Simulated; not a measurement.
# ZnO: interstitial N, part 2 of 4

Aim: put interstitial N into a supercell of ZnO (P6_3mc host), relax it, and see where its spin, its levels and any extra charge sit.

DFT PBE, scalar-relativistic, plane waves, PAW.

### Step 4. The neutral defect

input.yaml

```yaml
crystal:
  lattice:
    - [-4.873962, 2.813983, 5.205709]
    - [4.873962, -2.813983, 5.205709]
    - [4.873962, 8.44195, -5.205709]
  atoms:
    - { symbol: Zn, position: [0.4181653638, 0.2528284882, 0.1703431484] }
    - { symbol: Zn, position: [0.9144662877, 0.7492773544, 0.1630581934] }
    - { symbol: Zn, position: [0.7461795141, 0.0799200831, 0.3355381325] }
    - { symbol: Zn, position: [0.249731349, 0.5816612648, 0.3298425395] }
    - { symbol: Zn, position: [0.0781700291, 0.9068344605, 0.4985757306] }
    - { symbol: Zn, position: [0.5842678901, 0.4208460404, 0.5007681074], spin: 0.06 }
    - { symbol: Zn, position: [0.4151846013, 0.7474326282, 0.6666065905], spin: 0.05 }
    - { symbol: Zn, position: [0.9126575404, 0.2414264497, 0.6667745078] }
    - { symbol: Zn, position: [0.7502184399, 0.586609239, 0.8326986056], spin: 0.05 }
    - { symbol: Zn, position: [0.2463762789, 0.0750932296, 0.8350379823] }
    - { symbol: Zn, position: [0.0771780564, 0.4109524662, -0.0022074123] }
    - { symbol: Zn, position: [0.5865229839, 0.9184234084, 0.003423015] }
    - { symbol: Zn, position: [-0.0003063492, 0.1617060837, 0.1640609562] }
    - { symbol: Zn, position: [0.5022686327, 0.6642433166, 0.1692086502] }
    - { symbol: Zn, position: [0.33439823, 0.0006374628, 0.3390976109] }
    - { symbol: Zn, position: [0.8380827172, 0.490739996, 0.3207460147] }
    - { symbol: Zn, position: [0.6658659255, 0.8291423861, 0.5049124375] }
    - { symbol: Zn, position: [0.1541590189, 0.3292822849, 0.4983207121] }
    - { symbol: Zn, position: [-0.0068622936, 0.6635814492, 0.6667493145] }
    - { symbol: Zn, position: [0.4840646873, 0.178482206, 0.6667765482] }
    - { symbol: Zn, position: [0.3226253762, 0.4977359286, 0.8351000478] }
    - { symbol: Zn, position: [0.8274292884, -0.0091788432, 0.8284072377] }
    - { symbol: Zn, position: [0.6620778457, 0.3283557837, -0.0057058773] }
    - { symbol: Zn, position: [0.1838455944, 0.8365348379, 0.0125949533] }
    - { symbol: O, position: [0.188251175, 0.3539970417, 0.1648231399] }
    - { symbol: O, position: [0.6900229765, 0.85596921, 0.1686254998] }
    - { symbol: O, position: [0.523185113, 0.1936085012, 0.3381510247] }
    - { symbol: O, position: [0.0247908385, 0.689063873, 0.3281588998] }
    - { symbol: O, position: [0.8549845973, 0.0175333826, 0.5001864857] }
    - { symbol: O, position: [0.3401165596, 0.514739408, 0.492651724], spin: 0.12 }
    - { symbol: O, position: [0.1902089262, 0.8509039936, 0.666789512] }
    - { symbol: O, position: [0.6887458459, 0.34698101, 0.6667586372], spin: 0.13 }
    - { symbol: O, position: [0.5142687373, 0.6887288934, 0.8406506018], spin: 0.12 }
    - { symbol: O, position: [0.0214151306, 0.1838591568, 0.8331972189] }
    - { symbol: O, position: [0.8519284978, 0.5223188533, -0.004481193] }
    - { symbol: O, position: [0.3632942461, 0.0274784686, 0.0053765173] }
    - { symbol: O, position: [0.6058048049, 0.436223385, 0.1622874242] }
    - { symbol: O, position: [0.1103229129, 0.940780476, 0.1712046067] }
    - { symbol: O, position: [0.9342182166, 0.2640060788, 0.3280701315] }
    - { symbol: O, position: [0.4429646987, 0.7740846324, 0.3359203679] }
    - { symbol: O, position: [0.2622028669, 0.1043185206, 0.4988463078] }
    - { symbol: O, position: [0.7842134541, 0.6021164101, 0.4856903528], spin: 0.16 }
    - { symbol: O, position: [0.5973607775, 0.9611849398, 0.666545552], spin: 0.17 }
    - { symbol: O, position: [0.0989429038, 0.4365202109, 0.6666861691] }
    - { symbol: O, position: [0.9650705869, 0.7830510867, 0.8476746345], spin: 0.16 }
    - { symbol: O, position: [0.430000246, 0.2721896659, 0.8346258388] }
    - { symbol: O, position: [0.2727522996, 0.6025674998, 0.0053109013] }
    - { symbol: O, position: [0.7736432858, 0.104861184, -0.0025190234] }
    - { symbol: "N", position: [0.6681314057, 0.6703587395, 0.6667731383], spin: 1.45 }
magnetization:
  spin_polarized: true
basis:
  ecutwfc: 420
  fft_grid_basis: typed
kpoints:
  mp_grid: { grid: [2, 2, 2] }
hamiltonian:
  xc: pbe
  pseudopotentials: { kind: paw }
scf:
  occupations: { method: gaussian, width: 0.05 }
output:
  forces: true
  stress: false
  eigenvalues: true
  bader: true
  write_density: true
  volumetric_format: npy
  populations: true
```

On the command line:

```
dft run input.yaml --threads 8 --pin off --max-ram 16384MiB --backend cpu --events-out ev --progress --plain --runs-dir out
```

Output:

```text
Warning: RAYON_NUM_THREADS=8 ignored (pool sized by the plan → 8); use --threads N
[... 10 set-up lines as earlier in the session ...]
Crystal: 49 atoms, lattice volume = 571.181 Å³
Basis set: ecut = 420 eV, 11191 PW (Γ), exchange–correlation on 108×108×150 points (8 copies of the dense FFT grid, shifted against one another)
Bands: 269, of which v1, the nominal top of the filled ones, is band 219 counted from 1 (218 counted from 0)
[... 2 set-up lines as earlier in the session ...]
Magnetic group: BNS 1.1 (UNI 1), of the structure as read, at distance tolerance 8.3e-5 Å
k-points: 8
[... 7 set-up lines as earlier in the session ...]
Initial density: superposition of atomic densities (chi_scale 0.1, normalization cell, long waves kept (reshape's long-wave potential 0.10 eV rms))
Starting moments: Σ|m| = 2.47 μB on 10 of 49 sites
[... 2 set-up lines as earlier in the session ...]
SCF iter   1: F=—  HF=-93672.363396 eV  |F-HF|=—  |Δ(HF+E_count)|=         —  Δρ=5.10e-2 (↑5.10e-2 ↓5.09e-2)  dr2=3.15e1  dr2_m=2.41e-1  M=3.000 μB ∫|m|=3.077 μB  β_m=0.30  ethr=3.10e-3  ⟨swp⟩=6.0  Hψ=15729  notcnv=0
preconditioner: auto → Resta (q_TF=auto, 2.609 Å⁻¹)  ε∞=6.5  [insulator: Δε(μ)=0.506 eV  Ē_g=13.900 eV  σ=0.050 eV  W_gap=1.00  n_scr=172 (ndim 8)  ℏωp=32.5 eV  f_vac=0.000  D(μ)=0.00/eV (n_scr^D=0)  ε∞_Penn≈6.5]
spin=Collinear: Resta preconditioning applied to the charge; magnetization (m = ρ↑ − ρ↓) channel mixes plain (no charge-response kernel on spin).
SCF iter   2: F=—  HF=-93664.588500 eV  |F-HF|=—  |Δ(HF+E_count)|=    7.77e0  Δρ=2.75e-2 (↑2.75e-2 ↓2.68e-2)  dr2=9.99e0  dr2_m=1.25e-1  M=3.000 μB ∫|m|=3.095 μB  β_m=0.30  ethr=3.10e-3  ⟨swp⟩=2.1  Hψ=8171  notcnv=0  defer=715
SCF iter   3: F=—  HF=-93661.776809 eV  |F-HF|=—  |Δ(HF+E_count)|=    2.81e0  Δρ=8.25e-3 (↑8.25e-3 ↓7.68e-3)  dr2=1.09e0  dr2_m=5.97e-2  M=3.000 μB ∫|m|=3.114 μB  β_m=1.00  ethr=2.29e-3  ⟨swp⟩=2.1  Hψ=6956  notcnv=0  defer=715
SCF iter   4: F=—  HF=-93661.305309 eV  |F-HF|=—  |Δ(HF+E_count)|=   4.71e-1  Δρ=3.12e-3 (↑2.95e-3 ↓3.12e-3)  dr2=1.23e-1  dr2_m=1.93e-3  M=3.000 μB ∫|m|=3.165 μB  β_m=0.30  ethr=2.50e-4  ⟨swp⟩=2.5  Hψ=7449  notcnv=0  defer=715
SCF iter   5: F=—  HF=-93661.476798 eV  |F-HF|=—  |Δ(HF+E_count)|=   1.71e-1  Δρ=3.66e-3 (↑3.48e-3 ↓3.66e-3)  dr2=1.19e-1  dr2_m=9.26e-4  M=3.000 μB ∫|m|=3.171 μB  β_m=1.00  ethr=2.83e-5  ⟨swp⟩=2.0  Hψ=6745  notcnv=0  defer=715
SCF iter   6: F=—  HF=-93661.490347 eV  |F-HF|=—  |Δ(HF+E_count)|=   1.35e-2  Δρ=1.13e-3 (↑1.13e-3 ↓1.13e-3)  dr2=1.53e-2  dr2_m=1.00e-4  M=3.000 μB ∫|m|=3.184 μB  β_m=0.30  ethr=2.72e-5  ⟨swp⟩=1.6  Hψ=4394  notcnv=0  defer=715
SCF iter   7: F=—  HF=-93661.476318 eV  |F-HF|=—  |Δ(HF+E_count)|=   1.40e-2  Δρ=4.18e-4 (↑4.18e-4 ↓4.17e-4)  dr2=1.90e-3  dr2_m=9.82e-5  M=3.000 μB ∫|m|=3.185 μB  β_m=0.30  ethr=3.51e-6  ⟨swp⟩=2.0  Hψ=6568  notcnv=0  defer=715
SCF iter   8: F=—  HF=-93661.482258 eV  |F-HF|=—  |Δ(HF+E_count)|=   5.94e-3  Δρ=4.90e-4 (↑4.54e-4 ↓4.90e-4)  dr2=1.65e-3  dr2_m=9.30e-5  M=3.000 μB ∫|m|=3.187 μB  β_m=0.30  ethr=4.34e-7  ⟨swp⟩=2.0  Hψ=6701  notcnv=0  defer=715
SCF iter   9: F=—  HF=-93661.486283 eV  |F-HF|=—  |Δ(HF+E_count)|=   4.02e-3  Δρ=2.19e-4 (↑1.99e-4 ↓2.19e-4)  dr2=4.01e-4  dr2_m=6.17e-5  M=3.000 μB ∫|m|=3.189 μB  β_m=0.30  ethr=3.77e-7  ⟨swp⟩=2.0  Hψ=6555  notcnv=0  defer=715
SCF iter  10: F=—  HF=-93661.486585 eV  |F-HF|=—  |Δ(HF+E_count)|=   3.02e-4  Δρ=1.47e-4 (↑1.42e-4 ↓1.47e-4)  dr2=2.04e-4  dr2_m=3.95e-5  M=3.000 μB ∫|m|=3.190 μB  β_m=0.30  ethr=9.17e-8  ⟨swp⟩=2.0  Hψ=5165  notcnv=0  defer=715
Mixer restart at iter 10: flushing history
spin-set hold released at iteration 10 (site moments contracting): the magnetisation degrees of freedom join the quasi-Newton model from the next iteration; the mixer history was flushed
SCF iter  11: F=—  HF=-93661.486706 eV  |F-HF|=—  |Δ(HF+E_count)|=   1.21e-4  Δρ=1.22e-4 (↑1.22e-4 ↓1.22e-4)  dr2=1.54e-4  dr2_m=2.46e-5  M=3.000 μB ∫|m|=3.191 μB  β_m=0.63  ethr=4.66e-8  ⟨swp⟩=2.5  Hψ=6655  notcnv=0  defer=715
SCF iter  12: F=—  HF=-93661.486835 eV  |F-HF|=—  |Δ(HF+E_count)|=   1.29e-4  Δρ=5.01e-5 (↑4.55e-5 ↓5.01e-5)  dr2=1.86e-5  dr2_m=1.38e-6  M=3.000 μB ∫|m|=3.193 μB  β_m=0.53  ethr=3.53e-8  ⟨swp⟩=2.0  Hψ=6869  notcnv=0  defer=715
SCF iter  13: F=—  HF=-93661.487344 eV  |F-HF|=—  |Δ(HF+E_count)|=   5.10e-4  Δρ=1.62e-5 (↑1.38e-5 ↓1.62e-5)  dr2=1.71e-6  dr2_m=5.23e-7  M=3.000 μB ∫|m|=3.194 μB  β_m=0.77  ethr=4.26e-9  ⟨swp⟩=2.0  Hψ=7043  notcnv=0  defer=715
SCF iter  14: F=—  HF=-93661.487349 eV  |F-HF|=—  |Δ(HF+E_count)|=   4.24e-6  Δρ=8.21e-6 (↑8.21e-6 ↓7.99e-6)  dr2=1.03e-6  dr2_m=2.59e-8  M=3.000 μB ∫|m|=3.194 μB  β_m=0.71  ethr=3.91e-10  ⟨swp⟩=2.0  Hψ=7071  notcnv=0  defer=715
SCF iter  15: F=-93661.487349 eV  HF=-93661.487349 eV  |F-HF|=6.46e-9  |Δ(HF+E_count)|=   5.29e-8  Δρ=2.72e-6 (↑2.03e-6 ↓2.72e-6)  dr2=8.58e-8  dr2_m=2.68e-9  M=3.000 μB ∫|m|=3.194 μB  ethr=2.29e-11  ⟨swp⟩=10.0  Hψ=25195  notcnv=0
SCF 1 converged in 15 iterations: F = -93661.487349 eV  dr2 = 8.58e-8
SCF converged after 15 iterations
Magnetization: 3.0000 μB (220.0000 up, 217.0000 down)
Absolute magnetization: 3.2085 μB (∫|ρ↑−ρ↓|, with the PAW one-centre terms)
Spin contamination: 0.0125 ħ² per cell (⟨S²⟩ above its minimum at these occupations)
Per-site moments (μB) at R_I (Å): [(0.0007768544595977444, 0.8111106983759777), (0.0007745053921479066, 0.8114453292565736), (0.0008107999957994322, 0.812847155271397), (0.004483076120524996, 0.80714333664805), (0.001021064529393043, 0.8129506007925865), (0.05504698715589065, 0.8057420224132447), (0.05396916212633906, 0.8060335011472703), (0.005192469278864471, 0.8059777379622569), (0.05487296152244797, 0.8060162580934266), (0.0010190488433631211, 0.8127770553657411), (0.0008065859828969406, 0.8128517862494986), (0.004480995338921488, 0.8070285703725241), (0.000602868906236178, 0.8104851822412328), (0.0006043233137995431, 0.810538615412685), (0.000711349210415288, 0.8094368793906833), (0.012824898166028786, 0.8001783324029803), (0.01150267132417193, 0.8175146367250117), (0.005417767875651574, 0.8100540778567644), (0.009645097807574816, 0.8154062586238446), (0.017238998311164797, 0.7991789812744414), (0.005416649715341607, 0.810045941466618), (0.011579223566515754, 0.817677960003685), (0.0007069226988769804, 0.8094499521072517), (0.012843435721956092, 0.8000878863957882), (0.003562955735007361, 0.8125150046418776), (0.003569124719458234, 0.8128855727050815), (0.0042861678640850505, 0.8057420224132447), (0.01129417519437048, 0.8106920069733557), (0.003311342978477963, 0.8115237038260801), (0.11919853852379327, 0.80714333664805), (0.003916449502236377, 0.8060335011472703), (0.13317769388002668, 0.8057785019224161), (0.11925361094379193, 0.8070285703725241), (0.0033055286454501515, 0.8112573193066029), (0.004252712804216938, 0.8060162580934266), (0.011279649600843667, 0.8107507948954973), (0.005452038712929599, 0.807607107666423), (0.005460127301833207, 0.807766297824357), (0.010583350962260795, 0.806481815267131), (-0.000614494117265534, 0.8154590776772276), (0.007687491417583492, 0.8057269448250809), (0.15717479956589883, 0.8001783324029803), (0.1744838832561774, 0.7991789812744414), (0.0010560360400260532, 0.8142372327690637), (0.1574476071875119, 0.8000878863957882), (0.007613597825522686, 0.8056085385782158), (0.010592473835577747, 0.8063708895227671), (-0.0006244523071668297, 0.8152731871684527), (1.4465734104986312, 0.8500751495138353)]
Free energy (F): -93661.487349 eV
Harris-Foulkes:  -93661.487349 eV  (|F-HF|=6.46e-9)
Internal energy: -93661.487349 eV  (E = F + TS)
E sigma→0 (E₀):  -93661.487349 eV
Fermi energy:    8.021414 eV
--- Per-component energies (eV) ---
  E_band       = 845.748055
  E_kinetic    = 7473.044911
  E_local      = -47932.963476  (includes V_loc(G=0)·N_el)
  E_nonlocal   = 16066.710367
  E_hartree    = 19677.949428
  E_xc         = -5101.880530
  E_vxc        = -3557.959185  (∫ρ·V_xc dr)
  E_paw        = -47885.681570  (= ΣΔE_a)
  E_vpaw       = -10559.042680  (= ΣTr[D̂ρ^β])
  E_aug_tail   = 0.050383  (compensation charges beyond the density's cutoff)
  E_ewald      = -35958.716860
  E_smearing   = -0.000000  (= −TS)
  E_closure    = -0.000000  (closes the sum)
  Σ components = -93661.487349   (vs F -93661.487349, Δ=0.00e0)
--- Forces (eV/Å), atoms counted from 1 ---
  atom   1  Zn    -0.00466360     0.00675204    -0.00542112
  atom   2  Zn     0.00719505     0.01481728     0.00135953
  atom   3  Zn     0.00365612     0.00517587    -0.00043524
  atom   4  Zn     0.00652736    -0.01073809     0.00269908
  atom   5  Zn     0.01120227     0.00172967     0.01018861
  atom   6  Zn    -0.01830787    -0.01235442    -0.01891532
  atom   7  Zn     0.01367550    -0.00743109    -0.01174648
  atom   8  Zn    -0.01922899     0.00179913     0.00746440
  atom   9  Zn     0.00316933     0.02093633    -0.01460444
  atom  10  Zn    -0.00366324    -0.01050603     0.00449385
  atom  11  Zn    -0.00883015     0.00952202     0.00433618
  atom  12  Zn     0.01789256     0.00674666    -0.00324652
  atom  13  Zn     0.00275434     0.00328030     0.00486390
  atom  14  Zn     0.00644833     0.00593467     0.00296816
  atom  15  Zn    -0.00186947    -0.00081105     0.00401857
  atom  16  Zn     0.00269051    -0.00216062     0.00153982
  atom  17  Zn    -0.00248235    -0.00471877     0.03005850
  atom  18  Zn    -0.01019188     0.00887601    -0.00518943
  atom  19  Zn    -0.00040055    -0.00616507     0.03642043
  atom  20  Zn     0.00050531    -0.00838116    -0.01254106
  atom  21  Zn    -0.01016867    -0.00297404    -0.00754494
  atom  22  Zn     0.00074674    -0.00123594     0.02728212
  atom  23  Zn     0.00791570     0.00946715    -0.00685214
  atom  24  Zn     0.00897490     0.00396341     0.00331045
  atom  25  O      0.00138282     0.00193821    -0.00599151
  atom  26  O     -0.01727325    -0.01146623    -0.00349199
  atom  27  O      0.00138932    -0.00803302    -0.00069512
  atom  28  O     -0.00106016     0.00127886    -0.01460830
  atom  29  O      0.00950926    -0.00457782    -0.02238722
  atom  30  O     -0.00615448    -0.00001458     0.00816516
  atom  31  O     -0.00863449     0.00658731    -0.01704247
  atom  32  O     -0.01395140     0.00888098    -0.00433068
  atom  33  O      0.00409101     0.00844071     0.00048721
  atom  34  O      0.01690924    -0.00160832    -0.02326845
  atom  35  O     -0.00010303    -0.01329458    -0.00581941
  atom  36  O     -0.00872908    -0.00728081    -0.01074473
  atom  37  O     -0.00510607     0.00230453     0.01117645
  atom  38  O     -0.00987784    -0.00994387     0.00068353
  atom  39  O      0.00407193    -0.00504920     0.01200155
  atom  40  O     -0.00386525     0.00163544    -0.00005099
  atom  41  O      0.00700199     0.00776592     0.01309633
  atom  42  O     -0.00234596    -0.00182282    -0.02427981
  atom  43  O     -0.00038259     0.01082906    -0.01581697
  atom  44  O      0.00264844     0.00591888     0.01728880
  atom  45  O      0.00433983     0.01295475    -0.02208185
  atom  46  O     -0.00273231    -0.00427388     0.01834034
  atom  47  O      0.00095174    -0.00611773     0.00895129
  atom  48  O     -0.00731015    -0.00648830     0.00499022
  atom  49  N      0.02168355    -0.02008801     0.02080517
  max |Σ_I F_I| component: 1.17e-4 eV/Å
--- Band table (eV; the first three rows and the last of 16) ---
[... 4 lines left out ...]
--- Löwdin populations: 49 sites ---
  site symbol       q [e]    m [muB]
     0     Zn     10.5700     0.0004
     1     Zn     10.5701     0.0004
     2     Zn     10.5697     0.0004
     3     Zn     10.5690     0.0033
     4     Zn     10.5691     0.0004
     5     Zn     10.5286     0.0331
     6     Zn     10.5286     0.0322
     7     Zn     10.5669     0.0035
     8     Zn     10.5287     0.0330
     9     Zn     10.5690     0.0004
    10     Zn     10.5698     0.0004
    11     Zn     10.5691     0.0033
    12     Zn     10.5698     0.0002
    13     Zn     10.5699     0.0002
    14     Zn     10.5702     0.0003
    15     Zn     10.5593     0.0108
    16     Zn     10.5632     0.0029
    17     Zn     10.5659     0.0038
    18     Zn     10.5652     0.0020
    19     Zn     10.5542     0.0138
    20     Zn     10.5661     0.0038
    21     Zn     10.5633     0.0029
    22     Zn     10.5705     0.0003
    23     Zn     10.5593     0.0109
    24      O      7.2557     0.0039
    25      O      7.2557     0.0039
    26      O      7.2395     0.0042
    27      O      7.2557     0.0123
    28      O      7.2553     0.0034
    29      O      7.2061     0.1304
    30      O      7.2400     0.0035
    31      O      7.2043     0.1453
    32      O      7.2059     0.1304
    33      O      7.2553     0.0034
    34      O      7.2396     0.0041
    35      O      7.2557     0.0122
    36      O      7.2569     0.0061
    37      O      7.2569     0.0061
    38      O      7.2553     0.0115
    39      O      7.2537    -0.0006
    40      O      7.2558     0.0088
    41      O      7.1754     0.1723
    42      O      7.1691     0.1908
    43      O      7.2537     0.0016
    44      O      7.1753     0.1726
    45      O      7.2558     0.0087
    46      O      7.2553     0.0115
    47      O      7.2537    -0.0006
    48      N      5.7411     1.8158
  spilling = 0.009354 (of n_electrons = 437.000000)
--- Bader charges: 49 sites ---
  site symbol  charge [e]  shift [e]    m [muB]
     0     Zn      1.2221     0.0120     0.0009
     1     Zn      1.2220     0.0120     0.0009
     2     Zn      1.2243     0.0119     0.0009
     3     Zn      1.2167     0.0124     0.0057
     4     Zn      1.2285     0.0119     0.0010
     5     Zn      1.2574     0.0108     0.0518
     6     Zn      1.2587     0.0108     0.0505
     7     Zn      1.2234     0.0124     0.0066
     8     Zn      1.2572     0.0108     0.0517
     9     Zn      1.2285     0.0119     0.0010
    10     Zn      1.2241     0.0119     0.0009
    11     Zn      1.2166     0.0124     0.0057
    12     Zn      1.2220     0.0120     0.0005
    13     Zn      1.2220     0.0120     0.0005
    14     Zn      1.2243     0.0119     0.0006
    15     Zn      1.2253     0.0134     0.0195
    16     Zn      1.2322     0.0107     0.0074
    17     Zn      1.2242     0.0123     0.0072
    18     Zn      1.2318     0.0105     0.0060
    19     Zn      1.2288     0.0138     0.0256
    20     Zn      1.2240     0.0122     0.0072
    21     Zn      1.2322     0.0107     0.0075
    22     Zn      1.2240     0.0119     0.0006
    23     Zn      1.2253     0.0134     0.0195
    24      O     -1.2188     0.0120     0.0039
    25      O     -1.2188     0.0120     0.0039
    26      O     -1.2132     0.0122     0.0050
    27      O     -1.2178     0.0123     0.0124
    28      O     -1.2199     0.0120     0.0035
    29      O     -1.1731     0.0105     0.1281
    30      O     -1.2147     0.0120     0.0045
    31      O     -1.1697     0.0110     0.1433
    32      O     -1.1730     0.0105     0.1282
    33      O     -1.2199     0.0120     0.0035
    34      O     -1.2132     0.0122     0.0049
    35      O     -1.2178     0.0123     0.0124
    36      O     -1.2185     0.0124     0.0060
    37      O     -1.2185     0.0124     0.0060
    38      O     -1.2165     0.0124     0.0116
    39      O     -1.2202     0.0117    -0.0008
    40      O     -1.2173     0.0125     0.0084
    41      O     -1.1512     0.0102     0.1692
    42      O     -1.1438     0.0103     0.1876
    43      O     -1.2198     0.0118     0.0011
    44      O     -1.1510     0.0102     0.1696
    45      O     -1.2172     0.0125     0.0084
    46      O     -1.2165     0.0124     0.0116
    47      O     -1.2202     0.0118    -0.0008
    48      N     -0.6148     0.0045     1.6889
  estimated error of the sums over rays = 3.9e-4 e
```

Run time: 1.8 min. Hardware: 8 threads of Arm Neoverse V2, shared host; peak memory 5.9 GiB.

Spin density, up less down.

Spin density, up less down in a lattice plane of the grid's cell (edges 7.67 and 7.67 Å, at 0.667 of the third edge), which holds Zn and O and N.

Values in e/Å³, 12 rows by 12 columns:
```
0.00 0.00 0.00 0.00 0.00 0.00 0.01 0.42 0.06 0.00 0.00 0.00
0.00 0.00 0.00 0.00 0.00 0.00 0.00 0.00 0.00 0.01 0.00 0.00
0.00 0.00 0.00 0.00 0.03 0.27 0.00 0.10 0.51 0.20 0.02 0.00
0.06 0.00 0.00 0.00 0.00 0.01 0.00 0.42 1.35 0.48 0.02 0.00
0.00 0.00 0.00 0.00 0.00 0.00 0.01 0.15 0.38 0.11 0.01 0.00
0.00 0.00 0.00 0.00 0.00 0.00 0.00 0.01 0.00 0.00 0.00 0.00
0.00 0.00 0.00 0.00 0.00 0.00 0.00 0.00 0.13 0.04 0.00 0.00
0.00 0.00 0.00 0.00 0.00 0.00 0.00 0.00 0.13 0.01 0.00 0.00
0.00 0.00 0.00 0.00 0.00 0.00 0.00 0.00 0.03 0.02 0.00 0.02
0.00 0.00 0.00 0.00 0.00 0.01 0.05 0.00 0.00 0.00 0.00 0.00
0.00 0.00 0.00 0.00 0.00 0.00 0.00 0.03 0.01 0.00 0.00 0.00
0.00 0.00 0.00 0.00 0.00 0.00 0.01 0.24 0.04 0.00 0.00 0.00
```
Columns run along the first of these edges and rows up along the second, over one cell in 12 and 12 even steps from the bottom left corner. Atoms in the plane (fractional): Zn at (0.42, 0.75), Zn at (0.91, 0.24), Zn at (0.99, 0.66), Zn at (0.48, 0.18), O at (0.19, 0.85), O at (0.69, 0.35), O at (0.60, 0.96), O at (0.10, 0.44), N at (0.67, 0.67).

**How large is the moment, and where does it sit?**

The supercell carries 3.0 μB. The unpaired spin is localised: about 95 % lies on the atoms within 3.2 Å of the site, which are 30 % of all atoms; mostly on one N atom 0.9 Å from the site (55 %) and three O atoms 2.9 Å from the site (20 % together).

Density of the defect cell less that of the perfect one in a lattice plane of the grid's cell (edges 7.67 and 7.67 Å, at 0.667 of the third edge), which holds Zn and O and N.

Ten even steps from '0' (-10.86 e/Å³) to '9' (11.19 e/Å³):
```
444444444444555444444444
444444444444444344444444
444444444444444444444444
444455544444444455444444
444444444544445555554444
334444444555455666554455
534444444444455666554456
544444444444455555544455
444444444444445555444444
444444444444444444444444
455444444444444444444444
455444444444444444444444
445444444444444444444444
444444444444444555544433
444444444455544455444543
444444444559734444445665
444444444556014444444554
444444444444344444444444
444444444444455554444444
444444444444555554444444
```
Columns run along the first of these edges and rows up along the second, over one cell in 24 and 20 even steps from the bottom left corner. Atoms in the plane (fractional): Zn at (0.42, 0.75), Zn at (0.91, 0.24), Zn at (0.99, 0.66), Zn at (0.48, 0.18), O at (0.19, 0.85), O at (0.69, 0.35), O at (0.60, 0.96), O at (0.10, 0.44), N at (0.67, 0.67).

(Part 2 of 4 ends here.)
